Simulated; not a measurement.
# C₂H₇AlBFSi: a spread of methods and bases, part 2 of 2

Gaussian basis; the settings change from run to run. The steps go on from the part before.

## (8) PBE-QIDH/cc-pVTZ-DK

This run has multiplicity 3, atoms shaken by 0.15 Å, a grid of angular degree 47.

in.yaml

```yaml
crystal:
  periodic: [false, false, false]
  atoms:
    - {symbol: C, position_ang: [0.099176, -1.930647, 0.496886]}
    - {symbol: C, position_ang: [0.916329, -0.582609, 0.089707]}
    - {symbol: Si, position_ang: [0.914807, -0.349629, -1.276126]}
    - {symbol: F, position_ang: [0.851936, -0.774565, -2.983439]}
    - {symbol: B, position_ang: [-0.483791, 0.253752, -0.118903]}
    - {symbol: Al, position_ang: [-1.260107, 1.655452, 0.997219]}
    - {symbol: H, position_ang: [-0.232631, -1.754072, 1.561624]}
    - {symbol: H, position_ang: [-0.234129, -2.443009, 0.005236]}
    - {symbol: H, position_ang: [1.749384, -0.463975, 0.978272]}
    - {symbol: H, position_ang: [1.649216, 1.219856, -1.770281]}
    - {symbol: H, position_ang: [-0.831996, 0.120120, -1.196736]}
    - {symbol: H, position_ang: [-2.085570, 2.834272, 0.771942]}
    - {symbol: H, position_ang: [-1.007954, 1.514766, 2.491511]}
basis:
  gaussian: {orbitals: cc-pVTZ-DK, final_grid: {core_spheres: 20, valence_spheres: 16, degree: 47}}
magnetization: {spin_polarized: true, initial_magnetization: 2}
hamiltonian: {xc: {name: PBE-QIDH}}
output: {forces: true}
```

The run is started by

```bash
dft run in.yaml --threads 4 --pin off --events-out ev --progress --plain --max-ram 10444MiB
```

Log:

```text
Functional definition: PBE-QIDH
  name "PBE-QIDH"
  cite "Brémond, Sancho-García, Pérez-Jiménez & Adamo, J. Chem. Phys. 141, 031101 (2014) doi:10.1063/1.4890314"
  cite "Perdew, Burke & Ernzerhof, Phys. Rev. Lett. 77, 3865 (1996) doi:10.1103/PhysRevLett.77.3865"
  parameter a = 3^(-1/3)
  parameter c = 1/3
  exchange = (1 - a)*pbe_x + a*exact_x
  correlation = (1 - c)*pbe_c + c*(mp2_os + mp2_ss)
1659 factors; integrals over basis functions are off by at most 1.6e-3 eV
mean field evaluation 1: about -20044.1033 eV, gradient 3.4e1 eV
mean field evaluation 2: about -20044.1161 eV, gradient 3.4e1 eV
mean field evaluation 4: about -20049.4147 eV, gradient 3.5e0 eV
mean field evaluation 8: about -20049.5225 eV, gradient 6.2e-1 eV
mean field evaluation 16: about -20049.5317 eV, gradient 3.9e-3 eV
mean field -20049.53169986 eV, -736.8066999092 hartree, gradient 8.9e-6 eV, S^2 2.017916; 0 other end points of the search recorded, 0 dependent functions left out
14 core orbitals not correlated: weight in the atoms' cores, before any rotation towards them, 1.000 or more for the frozen orbitals, at most 0.000 for the correlated occupied ones
reference -20049.53171626 eV, -736.8067005119 hartree; 17, 15 occupied and 255, 257 virtual orbitals, 1659 factors
second order -26.98080325 eV of doubles, -0.00000000 eV of singles
the calculation of the forces begins
Total energy: -20058.52531735 eV, -737.1372092556 hartree
Relativity: scalar
Atom 0 at     0.099176    -1.930647     0.496886 Å, force    12.509215    18.828178    19.455549 eV/Å
Atom 1 at     0.916329    -0.582609     0.089707 Å, force     0.406410    -8.689528    27.445673 eV/Å
Atom 2 at     0.914807    -0.349629    -1.276126 Å, force     2.353893     9.530485   -31.063739 eV/Å
Atom 3 at     0.851936    -0.774565    -2.983439 Å, force    -0.295144    -0.539651     4.019699 eV/Å
Atom 4 at    -0.483791     0.253752    -0.118903 Å, force     0.624826     1.433879     2.025088 eV/Å
Atom 5 at    -1.260107     1.655452     0.997219 Å, force     0.420246    -0.568075     0.687602 eV/Å
Atom 6 at    -0.232631    -1.754072     1.561624 Å, force     0.262261    -0.928363    -1.713739 eV/Å
Atom 7 at    -0.234129    -2.443009     0.005236 Å, force   -11.270760   -17.448037   -17.105108 eV/Å
Atom 8 at     1.749384    -0.463975     0.978272 Å, force    -2.639087     0.207897    -2.580699 eV/Å
Atom 9 at     1.649216     1.219856    -1.770281 Å, force    -0.989997    -2.692733     1.002082 eV/Å
Atom 10 at    -0.831996     0.120120    -1.196736 Å, force    -0.391154    -0.629271    -2.533708 eV/Å
Atom 11 at    -2.085570     2.834272     0.771942 Å, force    -1.402724     1.727036    -0.818097 eV/Å
Atom 12 at    -1.007954     1.514766     2.491511 Å, force     0.412014    -0.231815     1.179396 eV/Å
Dipole moment:     0.246622    -0.682072     0.151808 e Å
```

Run time: 54 s. Hardware: 4 threads of Arm Neoverse V2, shared host; peak memory 1.5 GiB.

Largest force 32.578 eV/Å, dipole 3.56 D, ⟨S²⟩ 2.018.

## (9) CAM-B3LYP/def2-SVP

This run has atoms shaken by 0.08 Å, the search for lower states set to light.

in.yaml

```yaml
crystal:
  periodic: [false, false, false]
  atoms:
    - {symbol: C, position_ang: [-0.091180, -1.404970, 0.422819]}
    - {symbol: C, position_ang: [0.932436, -0.684841, 0.294571]}
    - {symbol: Si, position_ang: [0.948763, -0.093992, -1.706224]}
    - {symbol: F, position_ang: [0.821035, -0.775132, -2.889052]}
    - {symbol: B, position_ang: [-0.459789, 0.060788, -0.018540]}
    - {symbol: Al, position_ang: [-1.142931, 1.635704, 1.228534]}
    - {symbol: H, position_ang: [-0.344012, -1.686614, 1.588725]}
    - {symbol: H, position_ang: [-0.536488, -2.305662, -0.076564]}
    - {symbol: H, position_ang: [1.801591, -0.407755, 0.828515]}
    - {symbol: H, position_ang: [1.673872, 1.232629, -1.970175]}
    - {symbol: H, position_ang: [-0.761462, 0.131316, -1.286337]}
    - {symbol: H, position_ang: [-2.131521, 2.864613, 0.625403]}
    - {symbol: H, position_ang: [-0.989118, 1.685919, 2.721596]}
basis:
  gaussian: {orbitals: def2-SVP}
hamiltonian: {xc: {name: CAM-B3LYP}}
scf: {lower_state_search: light}
output: {forces: true}
```

The command is unchanged.

Log:

```text
Functional definition: CAM-B3LYP
  name "CAM-B3LYP"
  cite "Yanai, Tew & Handy, Chem. Phys. Lett. 393, 51 (2004) doi:10.1016/j.cplett.2004.06.011"
  cite "Iikura, Tsuneda, Yanai & Hirao, J. Chem. Phys. 115, 3540 (2001) doi:10.1063/1.1383587"
  cite "Becke, Phys. Rev. A 38, 3098 (1988) doi:10.1103/PhysRevA.38.3098"
  cite "Lee, Yang & Parr, Phys. Rev. B 37, 785 (1988) doi:10.1103/PhysRevB.37.785"
  cite "Vosko, Wilk & Nusair, Can. J. Phys. 58, 1200 (1980) doi:10.1139/p80-159"
  parameter alpha = 0.19
  parameter beta = 0.46
  parameter omega = 0.33/bohr
  parameter ac = 0.81
  # Exact exchange under (alpha + beta erf(omega r))/r, Becke's under what is left of 1/r.
  exchange = (1 - alpha - beta)*b88_x + beta*b88_x_sr(omega) + alpha*exact_x + beta*exact_x_lr(omega)
  correlation = (1 - ac)*vwn5_c + ac*lyp_c
1247 factors; integrals over basis functions are off by at most 1.4e-3 eV
426 factors; integrals over basis functions are off by at most 1.2e-5 eV
mean field evaluation 1: about -20029.7101 eV, gradient 6.4e1 eV
mean field evaluation 2: about -20020.1097 eV, gradient 8.5e1 eV
mean field evaluation 4: about -20039.6611 eV, gradient 5.8e0 eV
mean field evaluation 8: about -20039.8365 eV, gradient 1.8e-1 eV
mean field evaluation 16: about -20039.8366 eV, gradient 1.9e-4 eV
mean field -20039.83661817 eV, -736.4504122285 hartree, gradient 7.4e-5 eV, S^2 0.000000; 0 other end points of the search recorded, 0 dependent functions left out
the calculation of the forces begins
reference -20039.83676429 eV, -736.4504175986 hartree; 30, 30 occupied and 97, 97 virtual orbitals, 1247 factors
Total energy: -20039.83676429 eV, -736.4504175986 hartree
Atom 0 at    -0.091180    -1.404970     0.422819 Å, force   -10.510075    -8.626751     5.392394 eV/Å
Atom 1 at     0.932436    -0.684841     0.294571 Å, force     9.033172     6.036112    -7.310391 eV/Å
Atom 2 at     0.948763    -0.093992    -1.706224 Å, force     1.927776     9.097259    17.962778 eV/Å
Atom 3 at     0.821035    -0.775132    -2.889052 Å, force    -1.817141    -8.689357   -14.319379 eV/Å
Atom 4 at    -0.459789     0.060788    -0.018540 Å, force    -0.398915     1.747332     0.640774 eV/Å
Atom 5 at    -1.142931     1.635704     1.228534 Å, force    -1.218492     0.157284    -2.315873 eV/Å
Atom 6 at    -0.344012    -1.686614     1.588725 Å, force     0.293959     0.940787    -2.377378 eV/Å
Atom 7 at    -0.536488    -2.305662    -0.076564 Å, force     0.967230     0.530476    -0.298594 eV/Å
Atom 8 at     1.801591    -0.407755     0.828515 Å, force     0.764502     0.239828     1.105174 eV/Å
Atom 9 at     1.673872     1.232629    -1.970175 Å, force    -0.516894    -0.774255     0.112474 eV/Å
Atom 10 at    -0.761462     0.131316    -1.286337 Å, force     0.412620    -0.047631    -0.285536 eV/Å
Atom 11 at    -2.131521     2.864613     0.625403 Å, force     0.677577    -0.579372     0.312259 eV/Å
Atom 12 at    -0.989118     1.685919     2.721596 Å, force     0.384681    -0.031712     1.381299 eV/Å
Dipole moment:     0.553675    -0.341140    -0.489151 e Å
```

It took 2.1 s on 4 threads of Arm Neoverse V2, shared host; peak memory 0.34 GiB.

Largest force 20.227 eV/Å, dipole 3.91 D.

## (10) PBE-QIDH/cc-pVTZ-DK

Set apart from the defaults: a point charge of 1.00 e beside it, the search for lower states set to full.

in.yaml

```yaml
crystal:
  periodic: [false, false, false]
  atoms:
    - {symbol: C, position_ang: [-0.155532, -1.488415, 0.448142]}
    - {symbol: C, position_ang: [1.074420, -0.717667, 0.152075]}
    - {symbol: Si, position_ang: [0.970503, -0.021552, -1.462279]}
    - {symbol: F, position_ang: [0.805392, -0.895616, -2.781373]}
    - {symbol: B, position_ang: [-0.436856, 0.045918, 0.068685]}
    - {symbol: Al, position_ang: [-1.200437, 1.628645, 1.173187]}
    - {symbol: H, position_ang: [-0.307771, -1.752503, 1.489862]}
    - {symbol: H, position_ang: [-0.453341, -2.277885, -0.233267]}
    - {symbol: H, position_ang: [1.776736, -0.427896, 0.922201]}
    - {symbol: H, position_ang: [1.621360, 1.241659, -1.837433]}
    - {symbol: H, position_ang: [-0.706789, 0.120318, -1.212323]}
    - {symbol: H, position_ang: [-1.967301, 2.871583, 0.529728]}
    - {symbol: H, position_ang: [-0.999984, 1.638909, 2.757492]}
basis:
  gaussian: {orbitals: cc-pVTZ-DK, point_charges: [{charge: 1.00, position_ang: [4.540, -0.103, -0.502]}]}
hamiltonian: {xc: {name: PBE-QIDH}}
scf: {lower_state_search: full}
output: {forces: true}
```

Launched as before.

Log:

```text
Functional definition: PBE-QIDH
  name "PBE-QIDH"
  cite "Brémond, Sancho-García, Pérez-Jiménez & Adamo, J. Chem. Phys. 141, 031101 (2014) doi:10.1063/1.4890314"
  cite "Perdew, Burke & Ernzerhof, Phys. Rev. Lett. 77, 3865 (1996) doi:10.1103/PhysRevLett.77.3865"
  parameter a = 3^(-1/3)
  parameter c = 1/3
  exchange = (1 - a)*pbe_x + a*exact_x
  correlation = (1 - c)*pbe_c + c*(mp2_os + mp2_ss)
1659 factors; integrals over basis functions are off by at most 1.6e-3 eV
mean field evaluation 1: about -20056.3802 eV, gradient 5.0e1 eV
mean field evaluation 2: about -20056.6644 eV, gradient 5.0e1 eV
mean field evaluation 4: about -20062.4115 eV, gradient 3.8e0 eV
mean field evaluation 8: about -20062.4711 eV, gradient 3.9e-1 eV
mean field evaluation 16: about -20062.4715 eV, gradient 2.6e-4 eV
mean field -20062.47154044 eV, -737.2822302797 hartree, gradient 8.6e-6 eV, S^2 0.000000; 0 other end points of the search recorded, 0 dependent functions left out
14 core orbitals not correlated: weight in the atoms' cores, before any rotation towards them, 1.000 or more for the frozen orbitals, at most 0.000 for the correlated occupied ones
reference -20062.47155692 eV, -737.2822308853 hartree; 16, 16 occupied and 256, 256 virtual orbitals, 1659 factors
second order -27.84616219 eV of doubles, -0.00000000 eV of singles
the calculation of the forces begins
Total energy: -20071.75361099 eV, -737.6233400805 hartree
Relativity: scalar
Atom 0 at    -0.155532    -1.488415     0.448142 Å, force    -0.103722    -0.178792    -0.037644 eV/Å
Atom 1 at     1.074420    -0.717667     0.152075 Å, force     0.706921    -0.022552     0.059685 eV/Å
Atom 2 at     0.970503    -0.021552    -1.462279 Å, force    -0.875266    -0.119237    -0.408999 eV/Å
Atom 3 at     0.805392    -0.895616    -2.781373 Å, force     0.191588     0.154805     0.198839 eV/Å
Atom 4 at    -0.436856     0.045918     0.068685 Å, force     0.143485    -0.080798    -0.088956 eV/Å
Atom 5 at    -1.200437     1.628645     1.173187 Å, force    -0.329380     0.416041     0.299439 eV/Å
Atom 6 at    -0.307771    -1.752503     1.489862 Å, force     0.047594     0.083778    -0.184960 eV/Å
Atom 7 at    -0.453341    -2.277885    -0.233267 Å, force     0.092550     0.159003     0.099347 eV/Å
Atom 8 at     1.776736    -0.427896     0.922201 Å, force    -0.230490     0.041166     0.133689 eV/Å
Atom 9 at     1.621360     1.241659    -1.837433 Å, force     0.161361    -0.037983     0.062724 eV/Å
Atom 10 at    -0.706789     0.120318    -1.212323 Å, force     0.151818    -0.057239     0.025195 eV/Å
Atom 11 at    -1.967301     2.871583     0.529728 Å, force     0.128868    -0.179569    -0.010385 eV/Å
Atom 12 at    -0.999984     1.638909     2.757492 Å, force     0.071605    -0.080542    -0.169250 eV/Å
Dipole moment:    -0.307261     0.020520    -0.023675 e Å
```

Run time: 19 s. Hardware: 4 threads of Arm Neoverse V2, shared host; peak memory 1 GiB.

Largest force 0.973 eV/Å, dipole 1.48 D.

## (11) The runs in one table

```csv
level,charge,multiplicity,geometry,functions,energy (eV),time
SVWN5/ANO-RCC-VTZP,0,1,relaxed,286,-19984.894,6 s
PBE-QIDH/ANO-RCC-VTZP,-1,2,relaxed,286,-20072.449,67 s
B97M-V/6-31++G**,0,1,shaken,164,-20079.561,7.5 s
wB97M-V/def2-mTZVP,-1,2,relaxed,141,-20053.873,69 s
PBE-QIDH/def2-TZVPD,0,1,"relaxed, point charge",300,-20040.118,11 s
wB97/def2-mTZVP,1,2,relaxed,141,-20046.897,22 s
PBE-QIDH/cc-pVTZ-DK,0,3,shaken,286,-20058.525,54 s
CAM-B3LYP/def2-SVP,0,1,shaken,127,-20039.837,2.1 s
PBE-QIDH/cc-pVTZ-DK,0,1,"relaxed, point charge",286,-20071.754,19 s
```

## (12) Results

The summary covers parts 1 to 2.

```
quantity                      value
    runs                          9
quickest  CAM-B3LYP/def2-SVP, 2.1 s
 slowest   wB97M-V/def2-mTZVP, 69 s
```

In words: The runs differ in state or geometry as well as level, so their energies can't be set against each other. wB97M-V/def2-mTZVP took 33 times as long as CAM-B3LYP/def2-SVP. The jobs differ in tasks and options as well as level. At the PBE0-D4/def2-TZVP geometry and in the same state, the sound runs without point charges leave forces up to 0.58 eV/Å (SVWN5/ANO-RCC-VTZP), against 20.2 eV/Å where the atoms were moved.
